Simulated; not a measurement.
# Rb3TaTe3: one candidate of a structure search, part 3 of 4

Where does this trial cell of Rb3TaTe3 go when cell and atoms are let free?

DFT PBE, scalar-relativistic, plane waves, PAW. The steps go on from the part before.

### 4 Relaxation on the finer mesh

The end of the coarse run is made exact in the group found at a tolerance of 0.06 Å and reduced to its primitive cell.

Input file input.yaml:

```yaml
crystal:
  lattice:
    - [7.1702280635, 0.0, 0.0]
    - [0.0, 7.1702280635, 0.0]
    - [0.0, 0.0, 7.1702280635]
  atoms:
    - { symbol: Rb, position: [0.0, 0.5, 0.5] }
    - { symbol: Rb, position: [0.5, 0.0, 0.5] }
    - { symbol: Rb, position: [0.5, 0.5, 0.0] }
    - { symbol: Ta, position: [0.5, 0.5, 0.5] }
    - { symbol: Te, position: [0.0, 0.0, 0.5] }
    - { symbol: Te, position: [0.5, 0.0, 0.0] }
    - { symbol: Te, position: [0.0, 0.5, 0.0] }
basis:
  ecutwfc: 420
kpoints:
  mp_grid: { grid: [6, 6, 6] }
hamiltonian:
  xc: pbe
scf:
  occupations: { method: gaussian, width: 0.1 }
output:
  forces: true
  stress: true
  eigenvalues: true
  write_density: true
  write_potential: true
  elf: true
  volumetric_format: npy
relax:
  adjacent_minimum: "off"
  f_tol: 0.01
  max_steps: 80
  cell: { stress_tol: 0.05 }
```

Started as:

```console
dft run input.yaml --threads 1 --pin off --max-ram 2048MiB --backend cpu --events-out ev --progress --plain --runs-dir out
```

Output:

```text
Warning: RAYON_NUM_THREADS=1 ignored (pool sized by the plan → 1); use --threads N
[... 10 set-up lines as earlier in the session ...]
Crystal: 7 atoms, lattice volume = 368.637 Å³
Basis set: ecut = 420 eV, 7123 PW (Γ), exchange–correlation on 96×96×96 points (8 copies of the dense FFT grid, shifted against one another)
Bands: 53, of which v1, the nominal top of the filled ones, is band 44 counted from 1 (43 counted from 0)
[... 1 set-up line as earlier in the session ...]
Space group: Pm-3m (ITA 221), of the structure as read, at distance tolerance 7.2e-5 Å
k-points: 20 of 216
[... 10 set-up lines as earlier in the session ...]
SCF iter   1: F=—  HF=-40666.701642 eV  |F-HF|=—  |Δ(HF+E_count)|=         —  Δρ=2.67e-2  dr2=1.38e1  ethr=1.77e-3  ⟨swp⟩=9.7  Hψ=4272  notcnv=0
preconditioner: auto → LDOS  [metal: Δε(μ)=0.006 eV  Ē_g=7.295 eV  σ=0.100 eV  W_gap=0.03  n_scr=80 (ndim 8)  ℏωp=12.8 eV  f_vac=0.098  D(μ)=32.15/eV (n_scr^D=388)  β→1.0]
SCF iter   2: F=—  HF=-40666.453623 eV  |F-HF|=—  |Δ(HF+E_count)|=   2.48e-1  Δρ=5.27e-3  dr2=1.08e-1  ethr=1.77e-3  ⟨swp⟩=2.5  Hψ=1311  notcnv=0
SCF iter   3: F=—  HF=-40666.459762 eV  |F-HF|=—  |Δ(HF+E_count)|=   6.14e-3  Δρ=5.44e-3  dr2=6.13e-1  ethr=1.23e-4  ⟨swp⟩=2.0  Hψ=1508  notcnv=0
SCF iter   4: F=—  HF=-40666.445382 eV  |F-HF|=—  |Δ(HF+E_count)|=   1.44e-2  Δρ=1.61e-3  dr2=3.72e-2  ethr=1.23e-4  ⟨swp⟩=1.1  Hψ=1063  notcnv=0
SCF iter   5: F=—  HF=-40666.446342 eV  |F-HF|=—  |Δ(HF+E_count)|=   9.59e-4  Δρ=8.33e-4  dr2=1.32e-2  ethr=4.22e-5  ⟨swp⟩=1.0  Hψ=1068  notcnv=0
SCF iter   6: F=—  HF=-40666.446108 eV  |F-HF|=—  |Δ(HF+E_count)|=   2.33e-4  Δρ=4.61e-4  dr2=3.66e-3  ethr=1.50e-5  ⟨swp⟩=1.0  Hψ=1060  notcnv=0
SCF iter   7: F=—  HF=-40666.446006 eV  |F-HF|=—  |Δ(HF+E_count)|=   1.02e-4  Δρ=1.31e-4  dr2=1.47e-4  ethr=4.16e-6  ⟨swp⟩=1.0  Hψ=1060  notcnv=0
SCF iter   8: F=—  HF=-40666.445980 eV  |F-HF|=—  |Δ(HF+E_count)|=   2.62e-5  Δρ=9.12e-5  dr2=1.00e-4  ethr=1.67e-7  ⟨swp⟩=2.0  Hψ=1330  notcnv=0
SCF iter   9: F=—  HF=-40666.445992 eV  |F-HF|=—  |Δ(HF+E_count)|=   1.26e-5  Δρ=3.23e-5  dr2=1.59e-5  ethr=1.14e-7  ⟨swp⟩=1.1  Hψ=1064  notcnv=0
SCF iter  10: F=—  HF=-40666.446174 eV  |F-HF|=—  |Δ(HF+E_count)|=   1.82e-4  Δρ=1.16e-5  dr2=1.48e-6  ethr=1.80e-8  ⟨swp⟩=2.2  Hψ=1337  notcnv=0
SCF iter  11: F=-40666.446175 eV  HF=-40666.446175 eV  |F-HF|=5.97e-8  |Δ(HF+E_count)|=   4.55e-7  Δρ=3.30e-6  dr2=2.67e-8  ethr=1.14e-10  ⟨swp⟩=10.2  Hψ=8662  notcnv=0
SCF 1 converged in 11 iterations: F = -40666.446175 eV  dr2 = 2.67e-8
relax step   1: F+E_penalty+E_count = -40666.44617498 eV  Δ(F+E_penalty+E_count) = +0.000e0 eV  max|allowed force component| = 2.915e-29 eV/Å  Δτ_max = 0.0000 Å  P = +0.212 GPa  Ω = 368.637 Å³  (11 SCF iters, dr2 threshold 1.00e-7 eV, accepted)
Crystal: 7 atoms, lattice volume = 371.695 Å³
Basis set: ecut = 420 eV, 7153 PW (Γ), exchange–correlation on 96×96×96 points (8 copies of the dense FFT grid, shifted against one another)
[... 2 set-up lines as earlier in the session ...]
iter 1 solved again at ethr=1.58e-4 eV; its pass at ethr=3.10e-3 eV (dr2=1.39e-1 eV) is discarded
SCF iter   1: F=—  HF=-40666.451212 eV  |F-HF|=—  |Δ(HF+E_count)|=         —  Δρ=2.55e-3  dr2=1.38e-1  ethr=1.58e-4  ⟨swp⟩=1.0  Hψ=3625  notcnv=0
preconditioner: auto → LDOS  [metal: Δε(μ)=0.006 eV  Ē_g=7.326 eV  σ=0.100 eV  W_gap=0.03  n_scr=80 (ndim 8)  ℏωp=12.8 eV  f_vac=0.099  D(μ)=31.89/eV (n_scr^D=388)  β→1.0]
SCF iter   2: F=—  HF=-40666.449272 eV  |F-HF|=—  |Δ(HF+E_count)|=   1.94e-3  Δρ=4.69e-4  dr2=3.91e-3  ethr=1.57e-4  ⟨swp⟩=1.0  Hψ=1060  notcnv=0
SCF iter   3: F=—  HF=-40666.449276 eV  |F-HF|=—  |Δ(HF+E_count)|=   3.84e-6  Δρ=2.66e-4  dr2=1.49e-3  ethr=4.44e-6  ⟨swp⟩=1.0  Hψ=1060  notcnv=0
SCF iter   4: F=—  HF=-40666.449252 eV  |F-HF|=—  |Δ(HF+E_count)|=   2.47e-5  Δρ=4.55e-5  dr2=4.01e-5  ethr=1.69e-6  ⟨swp⟩=1.0  Hψ=1060  notcnv=0
SCF iter   5: F=—  HF=-40666.449420 eV  |F-HF|=—  |Δ(HF+E_count)|=   1.68e-4  Δρ=1.98e-5  dr2=6.20e-6  ethr=4.56e-8  ⟨swp⟩=1.8  Hψ=1085  notcnv=0
SCF iter   6: F=—  HF=-40666.449419 eV  |F-HF|=—  |Δ(HF+E_count)|=   7.69e-7  Δρ=1.81e-5  dr2=4.12e-6  ethr=7.04e-9  ⟨swp⟩=2.0  Hψ=1329  notcnv=0
SCF iter   7: F=—  HF=-40666.449419 eV  |F-HF|=—  |Δ(HF+E_count)|=   7.12e-8  Δρ=9.35e-6  dr2=7.65e-7  ethr=4.69e-9  ⟨swp⟩=1.0  Hψ=1060  notcnv=0
SCF iter   8: F=-40666.449419 eV  HF=-40666.449419 eV  |F-HF|=1.59e-8  |Δ(HF+E_count)|=   1.09e-7  Δρ=2.90e-6  dr2=6.06e-8  ethr=1.28e-10  ⟨swp⟩=9.4  Hψ=8469  notcnv=0
SCF 2 converged in 8 iterations: F = -40666.449419 eV  dr2 = 6.06e-8
relax step   2: F+E_penalty+E_count = -40666.44941918 eV  Δ(F+E_penalty+E_count) = -3.244e-3 eV  max|allowed force component| = 5.270e-29 eV/Å  Δτ_max = 0.0000 Å  P = +0.143 GPa  Ω = 371.695 Å³  energy of the carried Pulay correction = -1.463e-4 eV  (8 SCF iters, dr2 threshold 1.13e-7 eV, accepted)
Crystal: 7 atoms, lattice volume = 378.229 Å³
Basis set: ecut = 420 eV, 7441 PW (Γ), exchange–correlation on 96×96×96 points (8 copies of the dense FFT grid, shifted against one another)
iter 1 solved again at ethr=7.21e-4 eV; its pass at ethr=3.10e-3 eV (dr2=6.35e-1 eV) is discarded
SCF iter   1: F=—  HF=-40666.460884 eV  |F-HF|=—  |Δ(HF+E_count)|=         —  Δρ=5.41e-3  dr2=6.39e-1  ethr=7.21e-4  ⟨swp⟩=1.2  Hψ=4583  notcnv=0
preconditioner: auto → LDOS  [metal: Δε(μ)=0.008 eV  Ē_g=7.305 eV  σ=0.100 eV  W_gap=0.05  n_scr=80 (ndim 8)  ℏωp=12.7 eV  f_vac=0.105  D(μ)=32.20/eV (n_scr^D=388)  β→1.0]
SCF iter   2: F=—  HF=-40666.452312 eV  |F-HF|=—  |Δ(HF+E_count)|=   8.57e-3  Δρ=1.34e-3  dr2=3.44e-2  ethr=7.21e-4  ⟨swp⟩=1.0  Hψ=1060  notcnv=0
SCF iter   3: F=—  HF=-40666.452143 eV  |F-HF|=—  |Δ(HF+E_count)|=   1.69e-4  Δρ=7.06e-4  dr2=1.08e-2  ethr=3.91e-5  ⟨swp⟩=1.0  Hψ=1060  notcnv=0
SCF iter   4: F=—  HF=-40666.451967 eV  |F-HF|=—  |Δ(HF+E_count)|=   1.76e-4  Δρ=1.37e-4  dr2=4.20e-4  ethr=1.23e-5  ⟨swp⟩=1.0  Hψ=1060  notcnv=0
SCF iter   5: F=—  HF=-40666.451950 eV  |F-HF|=—  |Δ(HF+E_count)|=   1.76e-5  Δρ=4.21e-5  dr2=2.27e-5  ethr=4.77e-7  ⟨swp⟩=1.4  Hψ=1069  notcnv=0
SCF iter   6: F=—  HF=-40666.452119 eV  |F-HF|=—  |Δ(HF+E_count)|=   1.69e-4  Δρ=4.10e-5  dr2=2.15e-5  ethr=2.58e-8  ⟨swp⟩=3.0  Hψ=2088  notcnv=0
SCF iter   7: F=—  HF=-40666.452119 eV  |F-HF|=—  |Δ(HF+E_count)|=   2.89e-7  Δρ=2.01e-5  dr2=2.87e-6  ethr=2.44e-8  ⟨swp⟩=1.0  Hψ=1060  notcnv=0
SCF iter   8: F=—  HF=-40666.452120 eV  |F-HF|=—  |Δ(HF+E_count)|=   7.50e-7  Δρ=7.83e-6  dr2=2.94e-7  ethr=3.26e-9  ⟨swp⟩=2.0  Hψ=1248  notcnv=0
SCF iter   9: F=—  HF=-40666.452120 eV  |F-HF|=—  |Δ(HF+E_count)|=   2.00e-7  Δρ=2.88e-6  dr2=1.09e-7  ethr=5.84e-11  ⟨swp⟩=12.0  Hψ=8360  notcnv=0
SCF iter  10: F=-40666.452120 eV  HF=-40666.452120 eV  |F-HF|=7.28e-10  |Δ(HF+E_count)|=   8.82e-9  Δρ=5.97e-7  dr2=2.91e-9  ethr=5.84e-11  ⟨swp⟩=8.2  Hψ=6565  notcnv=0
SCF 3 converged in 10 iterations: F = -40666.452120 eV  dr2 = 2.91e-9
relax step   3: F+E_penalty+E_count = -40666.45211997 eV  Δ(F+E_penalty+E_count) = -2.701e-3 eV  max|allowed force component| = 2.659e-29 eV/Å  Δτ_max = 0.0000 Å  P = +0.006 GPa  Ω = 378.229 Å³  energy of the carried Pulay correction = -4.550e-4 eV  (10 SCF iters, dr2 threshold 5.14e-8 eV, accepted)
Basis set: ecut = 420 eV, 7441 PW (Γ), exchange–correlation on 100×100×100 points (8 copies of the dense FFT grid, shifted against one another)
[... 1 set-up line as earlier in the session ...]
iter 1 solved again at ethr=9.18e-8 eV; its pass at ethr=3.10e-3 eV (dr2=8.08e-5 eV) is discarded
SCF iter   1: F=—  HF=-40666.448614 eV  |F-HF|=—  |Δ(HF+E_count)|=         —  Δρ=1.35e-4  dr2=1.62e-5  ethr=9.18e-8  ⟨swp⟩=4.2  Hψ=7654  notcnv=0
preconditioner: auto → LDOS  [metal: Δε(μ)=0.007 eV  Ē_g=7.308 eV  σ=0.100 eV  W_gap=0.04  n_scr=80 (ndim 8)  ℏωp=12.7 eV  f_vac=0.106  D(μ)=32.85/eV (n_scr^D=388)  β→1.0]
SCF iter   2: F=—  HF=-40666.453029 eV  |F-HF|=—  |Δ(HF+E_count)|=   4.42e-3  Δρ=2.45e-5  dr2=1.06e-5  ethr=1.84e-8  ⟨swp⟩=2.1  Hψ=1487  notcnv=0
SCF iter   3: F=—  HF=-40666.453015 eV  |F-HF|=—  |Δ(HF+E_count)|=   1.41e-5  Δρ=1.43e-5  dr2=3.96e-6  ethr=1.20e-8  ⟨swp⟩=1.0  Hψ=1060  notcnv=0
SCF iter   4: F=—  HF=-40666.452591 eV  |F-HF|=—  |Δ(HF+E_count)|=   4.24e-4  Δρ=3.97e-6  dr2=8.99e-8  ethr=4.50e-9  ⟨swp⟩=1.0  Hψ=1060  notcnv=0
SCF iter   5: F=—  HF=-40666.452591 eV  |F-HF|=—  |Δ(HF+E_count)|=   3.57e-7  Δρ=1.06e-6  dr2=1.62e-8  ethr=1.02e-10  ⟨swp⟩=2.0  Hψ=1352  notcnv=0
SCF iter   6: F=—  HF=-40666.452591 eV  |F-HF|=—  |Δ(HF+E_count)|=   1.94e-9  Δρ=7.77e-7  dr2=8.76e-9  ethr=1.85e-11  ⟨swp⟩=2.0  Hψ=1180  notcnv=0
SCF iter   7: F=—  HF=-40666.452591 eV  |F-HF|=—  |Δ(HF+E_count)|=  4.73e-10  Δρ=5.60e-7  dr2=5.28e-9  ethr=9.95e-12  ⟨swp⟩=1.0  Hψ=1060  notcnv=0
SCF iter   8: F=—  HF=-40666.452591 eV  |F-HF|=—  |Δ(HF+E_count)|=  2.98e-10  Δρ=1.97e-7  dr2=4.51e-10  ethr=6.00e-12  ⟨swp⟩=1.0  Hψ=1060  notcnv=0
SCF iter   9: F=—  HF=-40666.452591 eV  |F-HF|=—  |Δ(HF+E_count)|=  1.16e-10  Δρ=1.97e-7  dr2=3.99e-10  ethr=1.00e-12  ⟨swp⟩=2.0  Hψ=1336  notcnv=0
SCF iter  10: F=-40666.452591 eV  HF=-40666.452591 eV  |F-HF|=0.00e0  |Δ(HF+E_count)|=  6.55e-11  Δρ=7.16e-8  dr2=4.33e-11  ethr=1.00e-12  ⟨swp⟩=6.9  Hψ=5501  notcnv=0
SCF 4 converged in 10 iterations: F = -40666.452591 eV  dr2 = 4.33e-11
relax step   4: F+E_penalty+E_count = -40666.45259116 eV  Δ(F+E_penalty+E_count) = -4.712e-4 eV  max|allowed force component| = 8.734e-30 eV/Å  Δτ_max = 0.0000 Å  P = +0.007 GPa  Ω = 378.229 Å³  stress off target by 6.54e-3 GPa  SCF on the basis re-selected at this cell (its energy is not comparable with the rows above)  (10 SCF iters)
basis re-selected at this cell: Δ(F+E_penalty+E_count) = -4.712e-4 eV, ΔP = +0.000 GPa vs the last step (what re-selecting the basis moved, of the pressure what is left beyond the Pulay correction that the steps carried, after the strain that the cell walked since its last selection, with what the two solves' SCF thresholds leave and, on support functions, any second-order correction that the steps lacked; it is no measure of the basis error at this ecutwfc). The dense FFT grid was sized anew with the basis: this SCF ran on 50×50×50 points, the steps before it on 48×48×48, so part of this shift can come from that change (see relax.cell in the input reference). This SCF's stress stands 6.54e-3 GPa from its target on what of the cell is left free (relax.cell.stress_tol is 5.00e-2 GPa) and its largest allowed force component is 8.73e-30 eV/Å (relax.f_tol is 1.00e-2 eV/Å): within both
SCF converged after 10 iterations
Free energy (F): -40666.452591 eV
Harris-Foulkes:  -40666.452591 eV  (|F-HF|=0.00e0)
Internal energy: -40666.288350 eV  (E = F + TS)
E sigma→0 (E₀):  -40666.370471 eV
Entropy (-TS):   -0.164241 eV (-23.463 meV/atom)
Fermi energy:    2.669893 eV
--- Per-component energies (eV) ---
  E_band       = -1592.266211
  E_kinetic    = 1473.594738
  E_local      = -8372.592514  (includes V_loc(G=0)·N_el)
  E_nonlocal   = -395.415337
  E_hartree    = 3987.525553
  E_xc         = -971.786153
  E_vxc        = -911.742987  (∫ρ·V_xc dr)
  E_paw        = -30236.166297  (= ΣΔE_a)
  E_vpaw       = -1361.160554  (= ΣTr[D̂ρ^β])
  E_aug_tail   = -0.000404  (compensation charges beyond the density's cutoff)
  E_ewald      = -6151.447936
  E_smearing   = -0.164241  (= −TS)
  E_closure    = -0.000000  (closes the sum)
  Σ components = -40666.452591   (vs F -40666.452591, Δ=0.00e0)
--- Forces (eV/Å), atoms counted from 1 ---
  atom   1  Rb     0.00000000     0.00000000    -0.00000000
  atom   2  Rb     0.00000000     0.00000000     0.00000000
  atom   3  Rb     0.00000000    -0.00000000     0.00000000
  atom   4  Ta     0.00000000     0.00000000     0.00000000
  atom   5  Te     0.00000000     0.00000000     0.00000000
  atom   6  Te    -0.00000000     0.00000000     0.00000000
  atom   7  Te    -0.00000000    -0.00000000     0.00000000
  max |Σ_I F_I| component: 1.20e-29 eV/Å
--- Stress (GPa, compression-positive) ---
        0.006544       0.000000       0.000000
        0.000000       0.006544       0.000000
        0.000000       0.000000       0.006544
  P = ⅓ Tr σ = 0.0065 GPa (0.065 kbar)
--- Band table (eV; the first three rows and the last of 20) ---
  k-point 0: bands = ["-66.5333", "-32.9718", "-32.9718", "-32.9718", "-32.8204", "-32.8203", "-32.8203", "-32.7819", "-32.7819", "-32.7819", "-32.7818", "-32.7818", "-32.7818", "-32.6753", "-32.6753", "-32.6752", "-32.6695", "-32.6695", "-32.6695", "-23.5677", "-23.5633", "-23.5633", "-7.8745", "-7.8745", "-7.8745", "-7.6701", "-7.6701", "-7.6701", "-7.6663", "-7.6663", "-7.6663", "-6.6565", "-6.5184", "-6.5184", "0.4926", "1.9345", "1.9345", "1.9345", "2.4644", "2.4644", "2.4796", "2.4796", "2.4796", "2.6027", "2.6027", "2.6027", "2.7697", "2.7697", "2.7697", "6.1787", "6.1787", "6.1787", "6.9326"]
  k-point 1: bands = ["-66.5333", "-32.9718", "-32.9718", "-32.9718", "-32.8204", "-32.8204", "-32.8203", "-32.7819", "-32.7819", "-32.7819", "-32.7818", "-32.7818", "-32.7818", "-32.6753", "-32.6753", "-32.6752", "-32.6695", "-32.6695", "-32.6695", "-23.5674", "-23.5635", "-23.5633", "-7.8796", "-7.8735", "-7.8735", "-7.7023", "-7.6937", "-7.6705", "-7.6705", "-7.6670", "-7.6670", "-6.6199", "-6.5078", "-6.4752", "0.5195", "1.9432", "1.9432", "1.9472", "2.2800", "2.4000", "2.4000", "2.5209", "2.5536", "2.6041", "2.6774", "2.6906", "2.6906", "2.7606", "2.7606", "5.6855", "5.9747", "5.9747", "7.1779"]
  k-point 2: bands = ["-66.5333", "-32.9718", "-32.9718", "-32.9718", "-32.8204", "-32.8204", "-32.8203", "-32.7819", "-32.7819", "-32.7819", "-32.7818", "-32.7818", "-32.7818", "-32.6753", "-32.6753", "-32.6752", "-32.6695", "-32.6695", "-32.6695", "-23.5667", "-23.5640", "-23.5633", "-7.8885", "-7.8713", "-7.8713", "-7.7614", "-7.7436", "-7.6721", "-7.6721", "-7.6677", "-7.6677", "-6.5751", "-6.4644", "-6.3930", "0.5569", "1.9596", "1.9596", "2.0139", "2.0498", "2.3381", "2.3381", "2.4819", "2.5785", "2.6071", "2.6370", "2.6370", "2.6843", "2.8810", "2.8810", "4.9635", "5.6876", "5.6876", "7.3300"]
  k-point 19: bands = ["-66.5333", "-32.9718", "-32.9718", "-32.9718", "-32.8204", "-32.8204", "-32.8204", "-32.7818", "-32.7818", "-32.7818", "-32.7818", "-32.7818", "-32.7818", "-32.6753", "-32.6753", "-32.6753", "-32.6696", "-32.6695", "-32.6695", "-23.5644", "-23.5644", "-23.5644", "-7.9690", "-7.8998", "-7.8998", "-7.8998", "-7.8512", "-7.8512", "-7.6250", "-7.6250", "-7.6250", "-6.2527", "-6.2527", "-6.2527", "1.2828", "1.4632", "1.4632", "1.4632", "1.5804", "2.2845", "2.2845", "2.2845", "2.7551", "2.7551", "2.7551", "2.8163", "2.8163", "2.8780", "2.8780", "5.0165", "5.0165", "5.0165", "7.9136"]
--- Relaxed structure (3 steps of the walk, 3 accepted, 1 SCFs on fresh bases) ---
  F+E_penalty+E_count = -40666.45259116 eV   max|allowed force component| = 8.734e-30 eV/Å   (the final SCF, on the basis selected at the relaxed cell)
  cell:  # Å, volume = 378.2293 Å³
    - [7.231888558793694, 5.617295671129437e-35, 1.2839532962581572e-34]
    - [5.617295671129437e-35, 7.231888558793694, 3.209883240645393e-35]
    - [1.2839532962581572e-34, 3.209883240645393e-35, 7.231888558793694]
  atoms:
    - { symbol: Rb, position: [1.4114539477338547e-37, 0.5, 0.5] }
    - { symbol: Rb, position: [0.5, -4.4342136825685265e-37, 0.5] }
    - { symbol: Rb, position: [0.5, 0.5, -3.4349542642664793e-37] }
    - { symbol: Ta, position: [0.5, 0.5, 0.5] }
    - { symbol: Te, position: [6.245371379528932e-38, -2.373241187823883e-38, 0.5] }
    - { symbol: Te, position: [0.5, 1.773685474464651e-37, 9.368057100353196e-38] }
    - { symbol: Te, position: [1.2365835378696604e-37, 0.5, 1.024240905521482e-37] }
```

Wall time 2.1 min (1 thread of Arm Neoverse V1, shared host); peak memory 0.71 GiB.

Relaxation path:

| step | energy from step 1 (eV/cell) | largest force component (eV/Å) | pressure (GPa) | volume (Å³) |
| --- | --- | --- | --- | --- |
| 1 | 0.0000 | 0.0000 | 0.21 | 368.64 |
| 2 | -0.0032 | 0.0000 | 0.14 | 371.70 |
| 3 | -0.0059 | 0.0000 | 0.01 | 378.23 |
| 4 | -0.0064 | 0.0000 | 0.01 | 378.23 |

Step 1 is the start. Step 4 repeats the geometry before it on a plane-wave basis chosen anew for that cell, so its energy need not be comparable with the rows above.

|  | before | after | change |
| --- | --- | --- | --- |
| a (Å) | 7.170 | 7.232 | +0.9 % |
| b (Å) | 7.170 | 7.232 | +0.9 % |
| c (Å) | 7.170 | 7.232 | +0.9 % |
| volume (Å³/atom) | 52.66 | 54.03 | +2.6 % |
| shortest distance (Å) | 3.585 | 3.616 | +0.9 % |
| space group (0.01 Å) | Pm-3m | Pm-3m | same |

Forces and stress were held to the start's 48 operations: a distortion of lower symmetry was not tested.

Density in a lattice plane of the grid's cell (edges 7.23 and 7.23 Å, at 0.500 of the third edge), which holds Rb and Ta and Te.

Values in e/Å³, 12 rows by 12 columns:
```
 3.81  0.95  0.25  0.07  0.14  1.05  1.90  1.05  0.14  0.07  0.25  0.95
 0.36  0.25  0.10  0.03  0.04  0.14  0.26  0.14  0.04  0.03  0.10  0.25
 0.09  0.07  0.03  0.02  0.03  0.06  0.08  0.06  0.03  0.02  0.03  0.07
 0.27  0.14  0.04  0.03  0.07  0.18  0.31  0.18  0.07  0.03  0.04  0.14
 1.88  1.05  0.14  0.06  0.18  1.30  3.28  1.30  0.18  0.06  0.14  1.05
 1.13  1.90  0.26  0.08  0.31  3.28  3.70  3.28  0.31  0.08  0.26  1.90
 1.88  1.05  0.14  0.06  0.18  1.30  3.28  1.30  0.18  0.06  0.14  1.05
 0.27  0.14  0.04  0.03  0.07  0.18  0.31  0.18  0.07  0.03  0.04  0.14
 0.09  0.07  0.03  0.02  0.03  0.06  0.08  0.06  0.03  0.02  0.03  0.07
 0.36  0.25  0.10  0.03  0.04  0.14  0.26  0.14  0.04  0.03  0.10  0.25
 3.81  0.95  0.25  0.07  0.14  1.05  1.90  1.05  0.14  0.07  0.25  0.95
16.92  3.81  0.36  0.09  0.27  1.88  1.13  1.88  0.27  0.09  0.36  3.81
```
Columns run along the first of these edges and rows up along the second, over one cell in 12 and 12 even steps from the bottom left corner. Atoms in the plane (fractional): Rb at (0.00, 0.50), Rb at (0.50, 1.00), Ta at (0.50, 0.50), Te at (0.00, 0.00).

ELF in the same plane.

Ten even steps from ' ' (0.02) to '@' (0.87):
```
  ..==**%%##::  ==@@@@##++##@@@@==  ::##%%**==..
==++**##%%##::  ::##@@@@@@@@@@##::  ::##%%##**++
####%%%%%%**::    ::++##%%##++::    ::**%%%%%%##
########**--..        ......        ..--**######
::::::::....    ..................    ....::::::
              ::----====++====----::            
%%##++::    ..----::::--==--::::----..    ::++##
@@@@@@##::  ..==--::==##%%##==::--==..  ::##@@@@
++##@@@@++  ..==--==####++####==--==..  ++@@@@##
  ==@@@@**....====**%%==  ==%%**====....**@@@@==
++##@@@@++  ..==--==####++####==--==..  ++@@@@##
@@@@@@##::  ..==--::==##%%##==::--==..  ::##@@@@
%%##++::    ..----::::--==--::::----..    ::++##
              ::----====++====----::            
::::::::....    ..................    ....::::::
########**--..        ......        ..--**######
####%%%%%%**::    ::++##%%##++::    ::**%%%%%%##
==++**##%%##::  ::##@@@@@@@@@@##::  ::##%%##**++
  ..==**%%##::  ==@@@@##++##@@@@==  ::##%%**==..
::  ::++####::  ++@@@@--  --@@@@++  ::####++::  
```
Columns run along the first of these edges and rows up along the second, over one cell in 24 and 20 even steps from the bottom left corner. Atoms in the plane (fractional): Rb at (0.00, 0.50), Rb at (0.50, 1.00), Ta at (0.50, 0.50), Te at (0.00, 0.00).

Both are smooth fields of the valence electrons: close to the nuclei they are not physical.

The highest ELF values outside the cores: 0.78 beside Te, off the lines to its neighbours, 1.4 Å from Te; 0.47 beside Ta, off the lines to its neighbours, 1.5 Å from Ta.

[end of part 3 of 4]
